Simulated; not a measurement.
# InSbTe3: a closer look at a trial structure

The task, for InSbTe3: compute bands, density of states and charges, tighten the relaxation and compute its phonons.

Program: an electronic-structure code. Level of theory: DFT PBE, scalar-relativistic, plane waves, PAW. These are calculated values, not measurements.

1 further run of the same task is left out (set aside as unsound or not needed). Runs told in other sessions of the task aren't counted.

### Step 1. The system as given

It takes space group P3m1 (No. 156, trigonal). The conventional cell has a = 4.325 Å, b = 4.325 Å, c = 10.533 Å, α = 90.00°, β = 90.00°, γ = 120.00°. Around In (site symmetry 3m) lie 6 Te at 2.91 to 3.18 Å. Sb (site symmetry 3m) is surrounded by 6 Te at 3.01 to 3.20 Å. Te (site symmetry 3m) has 3 In at 3.18 Å and 3 Sb at 3.20 Å in its first shell of neighbours. Around Te (site symmetry 3m) lie 3 In at 2.91 Å. Te (site symmetry 3m) is surrounded by 3 Sb at 3.01 Å.

As a file:

```
CELL_PARAMETERS angstrom
4.32544 0.00000 0.00000
-2.16272 3.74594 0.00000
0.00000 0.00000 10.53344
ATOMIC_POSITIONS crystal
In 0.66667 0.33333 0.19114
Sb 0.33333 0.66667 0.81541
Te 0.00000 0.00000 0.00475
Te 0.33333 0.66667 0.33360
Te 0.66667 0.33333 0.65511
```

The cell was relaxed beforehand at this level, from a database cell with other species swapped in; it is a trial structure. At a tolerance of 0.05 Å it has space group P3m1 (No. 156); it has 34.13 Å³/atom, an uncorrected energy of -0.19 eV/atom over the elements.

### Step 2. Static run: bands, density of states and charges

input.yaml

```yaml
crystal:
  lattice:
    - [4.3254434642, 0.0, 0.0]
    - [-2.1627217321, 3.7459439226, 0.0]
    - [0.0, 0.0, 10.5334405124]
  atoms:
    - { symbol: In, position: [0.6666666667, 0.3333333333, 0.1911385612] }
    - { symbol: Sb, position: [0.3333333333, 0.6666666667, 0.8154086711] }
    - { symbol: Te, position: [0.0, 0.0, 0.0047510533] }
    - { symbol: Te, position: [0.3333333333, 0.6666666667, 0.3335965745] }
    - { symbol: Te, position: [0.6666666667, 0.3333333333, 0.6551051399] }
basis:
  ecutwfc: 420
kpoints:
  mp_grid: { grid: [12, 12, 4] }
  band_path:
    path:
      - [[0.0, 0.0, 0.0], [0.5, 0.0, 0.0], [0.33333333, 0.33333333, 0.0], [0.0, 0.0, 0.0], [0.0, 0.0, 0.5], [0.5, 0.0, 0.5], [0.33333333, 0.33333333, 0.5], [0.0, 0.0, 0.5]]
      - [[0.5, 0.0, 0.5], [0.5, 0.0, 0.0]]
      - [[0.33333333, 0.33333333, 0.5], [0.33333333, 0.33333333, 0.0]]
    npoints: 14
hamiltonian:
  xc: pbe
scf:
  occupations: { method: gaussian, width: 0.1 }
  n_extra_bands: 12
output:
  forces: true
  stress: true
  eigenvalues: true
  populations: true
  dos: { projected: true, de: 0.02, nscf_kmesh: { grid: [15, 15, 5] } }
  bader: true
  write_density: true
  write_potential: true
  elf: true
  volumetric_format: npy
```

Started as:

```
$ dft run input.yaml --threads 1 --pin off --max-ram 2560MiB --backend cpu --events-out ev --progress --plain --runs-dir out
```

The program printed:

```text
Warning: RAYON_NUM_THREADS=1 ignored (pool sized by the plan → 1); use --threads N
scf.n_extra_bands = 12 over 38 filled bands (N_el = 76.0): the run solves 50 bands
Engine: dft, x86_64-unknown-linux-gnu
Pseudopotentials: kind: paw
Pseudopotential: In, paw, valence charge 13, recommended cutoff 420 eV (normal), In.paw
Pseudopotential: Sb, paw, valence charge 15, recommended cutoff 420 eV (normal), Sb.paw
Pseudopotential: Te, paw, valence charge 16, recommended cutoff 420 eV (normal), Te.paw
Functional definition: PBE
  parameter kappa = 0.804
  parameter beta = 0.06672455060314922
  exchange = pbe_x(kappa = kappa, mu = beta*pi^2/3)
  correlation = pbe_c(beta = beta)
Crystal: 5 atoms, lattice volume = 170.672 Å³
Basis set: ecut = 420 eV, 3341 PW (Γ), exchange–correlation on 60×60×144 points (8 copies of the dense FFT grid, shifted against one another)
Bands: 50, of which v1, the nominal top of the filled ones, is band 38 counted from 1 (37 counted from 0)
Symmetry: 6 space group operations
Space group: P3m1 (ITA 156), of the structure as read, at distance tolerance 5.5e-5 Å
k-points: 69 of 576 (time reversal used)
Non-local potential: In, projectors of the file, l = 0: 2, l = 1: 2, l = 2: 2, l = 3: 2
Non-local potential: Sb, projectors of the file, l = 0: 2, l = 1: 2, l = 2: 2, l = 3: 2
Non-local potential: Te, projectors of the file, l = 0: 2, l = 1: 2, l = 2: 2, l = 3: 2
PAW form: soft (Blöchl's): semilocal exchange-correlation on the pseudo side does not see the compensation charge
PAW one-centre angular grid: In, 590 points (default); XC on 64 Gauss nodes
PAW one-centre angular grid: Sb, 590 points (default); XC on 64 Gauss nodes
PAW one-centre angular grid: Te, 590 points (default); XC on 64 Gauss nodes
Initial density: superposition of atomic densities (neutral atoms: chi_scale 0, normalization atom), corrected by the library's trained network
Initial wavefunctions: pseudopotential atomic-orbital guess
Functional: x = pbe(κ = 0.804, μ = 0.2195149727645171), c = pbe(β = 0.06672455060314922)
SCF iter   1: F=—  HF=-33023.171557 eV  |F-HF|=—  |Δ(HF+E_count)|=         —  Δρ=1.85e-3  dr2=3.85e-2  ethr=1.77e-3  ⟨swp⟩=8.7  Hψ=15897  notcnv=0  defer=93
preconditioner: auto → LDOS  [metal: Δε(μ)=0.063 eV  Ē_g=12.144 eV  σ=0.100 eV  W_gap=0.34  n_scr=36 (ndim 8)  ℏωp=17.1 eV  f_vac=0.052  D(μ)=0.42/eV (n_scr^D=2)  β→1.0]
SCF iter   2: F=—  HF=-33023.200406 eV  |F-HF|=—  |Δ(HF+E_count)|=   2.88e-2  Δρ=3.95e-3  dr2=3.20e-1  ethr=5.06e-5  ⟨swp⟩=2.4  Hψ=6563  notcnv=0  defer=441
SCF iter   3: F=—  HF=-33023.165178 eV  |F-HF|=—  |Δ(HF+E_count)|=   3.52e-2  Δρ=6.54e-4  dr2=4.38e-3  ethr=5.06e-5  ⟨swp⟩=2.1  Hψ=5142  notcnv=0  defer=441
SCF iter   4: F=—  HF=-33023.164503 eV  |F-HF|=—  |Δ(HF+E_count)|=   6.75e-4  Δρ=1.83e-4  dr2=3.52e-4  ethr=5.76e-6  ⟨swp⟩=2.0  Hψ=4219  notcnv=0  defer=441
SCF iter   5: F=—  HF=-33023.164472 eV  |F-HF|=—  |Δ(HF+E_count)|=   3.11e-5  Δρ=8.69e-5  dr2=9.57e-5  ethr=4.63e-7  ⟨swp⟩=2.4  Hψ=4480  notcnv=0  defer=441
SCF iter   6: F=—  HF=-33023.164451 eV  |F-HF|=—  |Δ(HF+E_count)|=   2.11e-5  Δρ=3.02e-5  dr2=6.58e-6  ethr=1.26e-7  ⟨swp⟩=1.4  Hψ=3495  notcnv=0  defer=328
SCF iter   7: F=—  HF=-33023.164450 eV  |F-HF|=—  |Δ(HF+E_count)|=   6.82e-7  Δρ=9.35e-6  dr2=3.37e-7  ethr=8.66e-9  ⟨swp⟩=2.0  Hψ=3495  notcnv=0  defer=328
SCF iter   8: F=-33023.164451 eV  HF=-33023.164451 eV  |F-HF|=8.35e-9  |Δ(HF+E_count)|=   5.17e-8  Δρ=2.77e-6  dr2=2.17e-8  ethr=1.32e-10  ⟨swp⟩=17.7  Hψ=27414  notcnv=0
SCF 1 converged in 8 iterations: F = -33023.164451 eV  dr2 = 2.17e-8
NSCF: frozen V_eff on 129 k-points
NSCF: frozen V_eff on 119 k-points
SCF converged after 8 iterations
Free energy (F): -33023.164451 eV
Harris-Foulkes:  -33023.164451 eV  (|F-HF|=8.35e-9)
Internal energy: -33023.162381 eV  (E = F + TS)
E sigma→0 (E₀):  -33023.163416 eV
Entropy (-TS):   -0.002069 eV (-0.414 meV/atom)
Fermi energy:    7.888148 eV
--- Per-component energies (eV) ---
  E_band       = -1063.740465
  E_kinetic    = 988.092530
  E_local      = -7358.986404  (includes V_loc(G=0)·N_el)
  E_nonlocal   = -201.833755
  E_hartree    = 3975.508526
  E_xc         = -724.757263
  E_vxc        = -505.378881  (∫ρ·V_xc dr)
  E_paw        = -22716.809938  (= ΣΔE_a)
  E_vpaw       = -1936.647191  (= ΣTr[D̂ρ^β])
  E_aug_tail   = -0.000582  (compensation charges beyond the density's cutoff)
  E_ewald      = -6984.375496
  E_smearing   = -0.002069  (= −TS)
  E_closure    = 0.000000  (closes the sum)
  Σ components = -33023.164451   (vs F -33023.164451, Δ=0.00e0)
--- Forces (eV/Å), atoms counted from 1 ---
  atom   1  In    -0.00000000    -0.00000000    -0.00426170
  atom   2  Sb     0.00000000     0.00000000     0.00957848
  atom   3  Te     0.00000000     0.00000000    -0.00845474
  atom   4  Te     0.00000000    -0.00000000     0.00331524
  atom   5  Te     0.00000000    -0.00000000    -0.00014476
  max |Σ_I F_I| component: 3.25e-5 eV/Å
--- Stress (GPa, compression-positive) ---
        0.001203       0.000000       0.000000
        0.000000       0.001203      -0.000000
       -0.000000      -0.000000      -0.004545
  P = ⅓ Tr σ = -0.0007 GPa (-0.007 kbar)
--- Band table (eV; the first three rows and the last of 69) ---
  k-point 0: bands = ["-28.8445", "-28.8445", "-28.8260", "-28.8260", "-28.8193", "-28.5877", "-28.5866", "-28.5866", "-28.5784", "-28.5784", "-28.4127", "-28.4127", "-28.3813", "-28.3813", "-28.3700", "-21.5482", "-21.5480", "-21.5480", "-21.5452", "-21.5452", "-6.6759", "-6.6759", "-6.6432", "-6.6145", "-6.6145", "-4.6501", "-3.5554", "-3.0667", "0.2129", "3.2907", "6.1999", "6.1999", "6.6692", "6.6728", "6.9506", "6.9506", "7.3475", "7.3475", "8.8133", "9.1951", "9.1951", "9.4740", "11.1247", "11.8164", "11.8164", "13.4548", "13.8502", "13.8502", "14.4916", "15.1485"]
  k-point 1: bands = ["-28.8445", "-28.8445", "-28.8260", "-28.8260", "-28.8193", "-28.5877", "-28.5866", "-28.5866", "-28.5784", "-28.5784", "-28.4127", "-28.4127", "-28.3813", "-28.3813", "-28.3700", "-21.5482", "-21.5480", "-21.5480", "-21.5452", "-21.5452", "-6.6759", "-6.6759", "-6.6432", "-6.6145", "-6.6145", "-4.6380", "-3.6423", "-2.9677", "0.1418", "3.4400", "6.0431", "6.1981", "6.1981", "6.9693", "6.9693", "7.3007", "7.3258", "7.3258", "8.5946", "9.1974", "9.1974", "9.5900", "11.1872", "11.8407", "11.8407", "13.3237", "13.9040", "13.9040", "14.3974", "14.9292"]
  k-point 2: bands = ["-28.8445", "-28.8445", "-28.8260", "-28.8260", "-28.8193", "-28.5877", "-28.5866", "-28.5866", "-28.5784", "-28.5784", "-28.4127", "-28.4127", "-28.3813", "-28.3813", "-28.3700", "-21.5482", "-21.5480", "-21.5480", "-21.5452", "-21.5452", "-6.6759", "-6.6759", "-6.6431", "-6.6145", "-6.6145", "-4.6252", "-3.7114", "-2.8862", "0.0725", "3.6049", "5.7354", "6.1963", "6.1963", "6.9904", "6.9904", "7.3018", "7.3018", "7.6620", "8.3352", "9.1998", "9.1998", "9.6773", "11.2545", "11.8660", "11.8660", "13.1707", "13.9629", "13.9629", "14.5008", "14.6383"]
  k-point 68: bands = ["-28.8437", "-28.8436", "-28.8262", "-28.8262", "-28.8185", "-28.5870", "-28.5869", "-28.5869", "-28.5775", "-28.5775", "-28.4119", "-28.4118", "-28.3816", "-28.3815", "-28.3691", "-21.5476", "-21.5470", "-21.5461", "-21.5459", "-21.5455", "-6.7523", "-6.7039", "-6.6136", "-6.6100", "-6.6066", "-2.8180", "-2.6321", "-2.2844", "-1.5013", "2.1400", "3.4300", "3.9361", "4.2504", "4.8764", "5.3783", "5.4577", "6.2678", "7.8095", "8.9411", "10.2338", "10.3537", "10.6580", "12.3095", "13.4918", "13.8690", "14.1148", "14.2051", "14.2754", "14.9386", "15.0960"]
--- Löwdin populations: 5 sites ---
  site symbol       q [e]
     0     In     12.9810
     1     Sb     14.6835
     2     Te     16.0879
     3     Te     16.0121
     4     Te     16.0739
  spilling = 0.002126 (of n_electrons = 76.000000)
--- Bader charges: 5 sites ---
  site symbol  charge [e]  shift [e]
     0     In      0.7616     0.0001
     1     Sb      0.5713     0.0000
     2     Te     -0.5500     0.0000
     3     Te     -0.4784     0.0001
     4     Te     -0.3045     0.0000
  estimated error of the sums over rays = 3.9e-4 e
```

Wall time 6.4 min (1 thread of Intel Xeon at 2.50GHz (Skylake/Cascade Lake), shared host); peak memory 0.96 GiB.

Site by site:

| atom | Löwdin electrons | Bader charge (e) | Bader volume (Å³) |
| --- | --- | --- | --- |
| In1 | 12.98 | +0.76 | 21.8 |
| Sb2 | 14.68 | +0.57 | 26.5 |
| Te3 | 16.09 | -0.55 | 36.1 |
| Te4 | 16.01 | -0.48 | 43.5 |
| Te5 | 16.07 | -0.30 | 42.7 |

The Löwdin counts miss 0.16 of the 76 electrons, which the atomic orbitals do not span, so they are no charges.

From bands.tsv, the levels nearest the Fermi level at the path's corners, in eV from the Fermi level:

```
point  band 35  band 36  band 37  band 38  band 39  band 40  band 41  band 42
    Γ    -0.94    -0.94    -0.54    -0.54     0.93     1.31     1.31     1.59
    M    -1.88    -1.86    -1.48    -1.00     0.46     1.71     2.32     2.87
    K    -1.94    -1.83    -1.25    -0.84     0.27     1.74     2.96     3.47
    Γ    -0.94    -0.94    -0.54    -0.54     0.93     1.31     1.31     1.59
    A    -0.90    -0.59    -0.59    -0.23     0.45     1.31     1.31     1.79
    L    -2.02    -1.44    -0.77    -0.69    -0.09     1.64     2.07     2.58
    H    -2.51    -2.43    -1.62    -0.08     1.05     2.35     2.47     2.77
    A    -0.90    -0.59    -0.59    -0.23     0.45     1.31     1.31     1.79
    L    -2.02    -1.44    -0.77    -0.69    -0.09     1.64     2.07     2.58
    M    -1.88    -1.86    -1.48    -1.00     0.46     1.71     2.32     2.87
    H    -2.51    -2.43    -1.62    -0.08     1.05     2.35     2.47     2.77
    K    -1.94    -1.83    -1.25    -0.84     0.27     1.74     2.96     3.47
```

States per cell in windows of 1 eV, from dos.tsv and pdos.tsv (zero at the Fermi level):

| from | to | total | In 5s | In 5p | Sb 5p | Te 5p |
| --- | --- | --- | --- | --- | --- | --- |
| -8 | -7 | 0.33 | 0.01 | 0.00 | 0.00 | 0.05 |
| -7 | -6 | 0.00 | 0.00 | 0.00 | 0.00 | 0.00 |
| -6 | -5 | 1.46 | 0.69 | 0.01 | 0.04 | 0.62 |
| -5 | -4 | 1.99 | 0.20 | 0.13 | 0.51 | 1.02 |
| -4 | -3 | 2.93 | 0.05 | 0.23 | 0.83 | 1.72 |
| -3 | -2 | 4.17 | 0.06 | 0.46 | 0.72 | 2.74 |
| -2 | -1 | 4.11 | 0.03 | 0.38 | 0.26 | 3.25 |
| -1 | 0 | 3.34 | 0.02 | 0.08 | 0.07 | 2.93 |
| 0 | 1 | 1.82 | 0.38 | 0.11 | 0.31 | 0.88 |
| 1 | 2 | 2.19 | 0.11 | 0.15 | 0.92 | 0.81 |
| 2 | 3 | 3.79 | 0.21 | 0.25 | 1.45 | 1.54 |
| 3 | 4 | 1.17 | 0.02 | 0.30 | 0.09 | 0.18 |
| 4 | 5 | 3.78 | 0.01 | 1.38 | 0.13 | 0.59 |
| 5 | 6 | 4.28 | 0.01 | 1.20 | 0.14 | 0.76 |

A further 58 or so states lie below the table's range.

Density in a lattice plane of the grid's cell (edges 4.33 and 10.53 Å, at 0.333 of the third edge), which holds In and Te.

Values in e/Å³, 12 rows by 6 columns:
```
 0.13  0.23  0.13  0.04  0.02  0.04
 0.14  0.24  0.15  0.07  0.06  0.07
 0.17  0.15  0.17  0.34  0.57  0.34
 0.18  0.06  0.19  1.78 15.16  2.00
 0.09  0.03  0.09  0.52  1.54  0.52
 0.03  0.02  0.03  0.06  0.09  0.06
 0.08  0.12  0.08  0.03  0.02  0.03
 0.18  0.28  0.19  0.10  0.09  0.10
 0.17  0.16  0.18  0.62  2.98  0.65
 0.12  0.07  0.12  1.49  9.27  1.59
 0.13  0.15  0.13  0.16  0.28  0.16
 0.19  0.30  0.18  0.06  0.04  0.07
```
Columns run along the first of these edges and rows up along the second, over one cell in 6 and 12 even steps from the bottom left corner. Atoms in the plane (fractional): In at (0.67, 0.19), Te at (0.67, 0.66).

ELF in the same plane.

Ten even steps from '0' (0.00) to '9' (0.74):
```
6776410003
3554200001
4554211111
4554445654
5445776677
7325862157
8216850037
7105974368
3002799998
0000147751
2563100000
7998410003
8888621124
8888632225
5666332233
3223230013
2112231022
4554323323
7888532224
7888621114
```
Columns run along the first of these edges and rows up along the second, over one cell in 10 and 20 even steps from the bottom left corner. Atoms in the plane (fractional): In at (0.67, 0.19), Te at (0.67, 0.66).

Both are smooth fields of the valence electrons: close to the nuclei they are not physical.

The highest ELF values outside the cores: 0.78 beside Te, off the lines to its neighbours, 1.3 Å from Te; 0.70 on the Te–In line, 1.3 Å from Te; 0.67 on the Te–Sb line, 1.3 Å from Te.

(Part 1 of 3 ends here.)
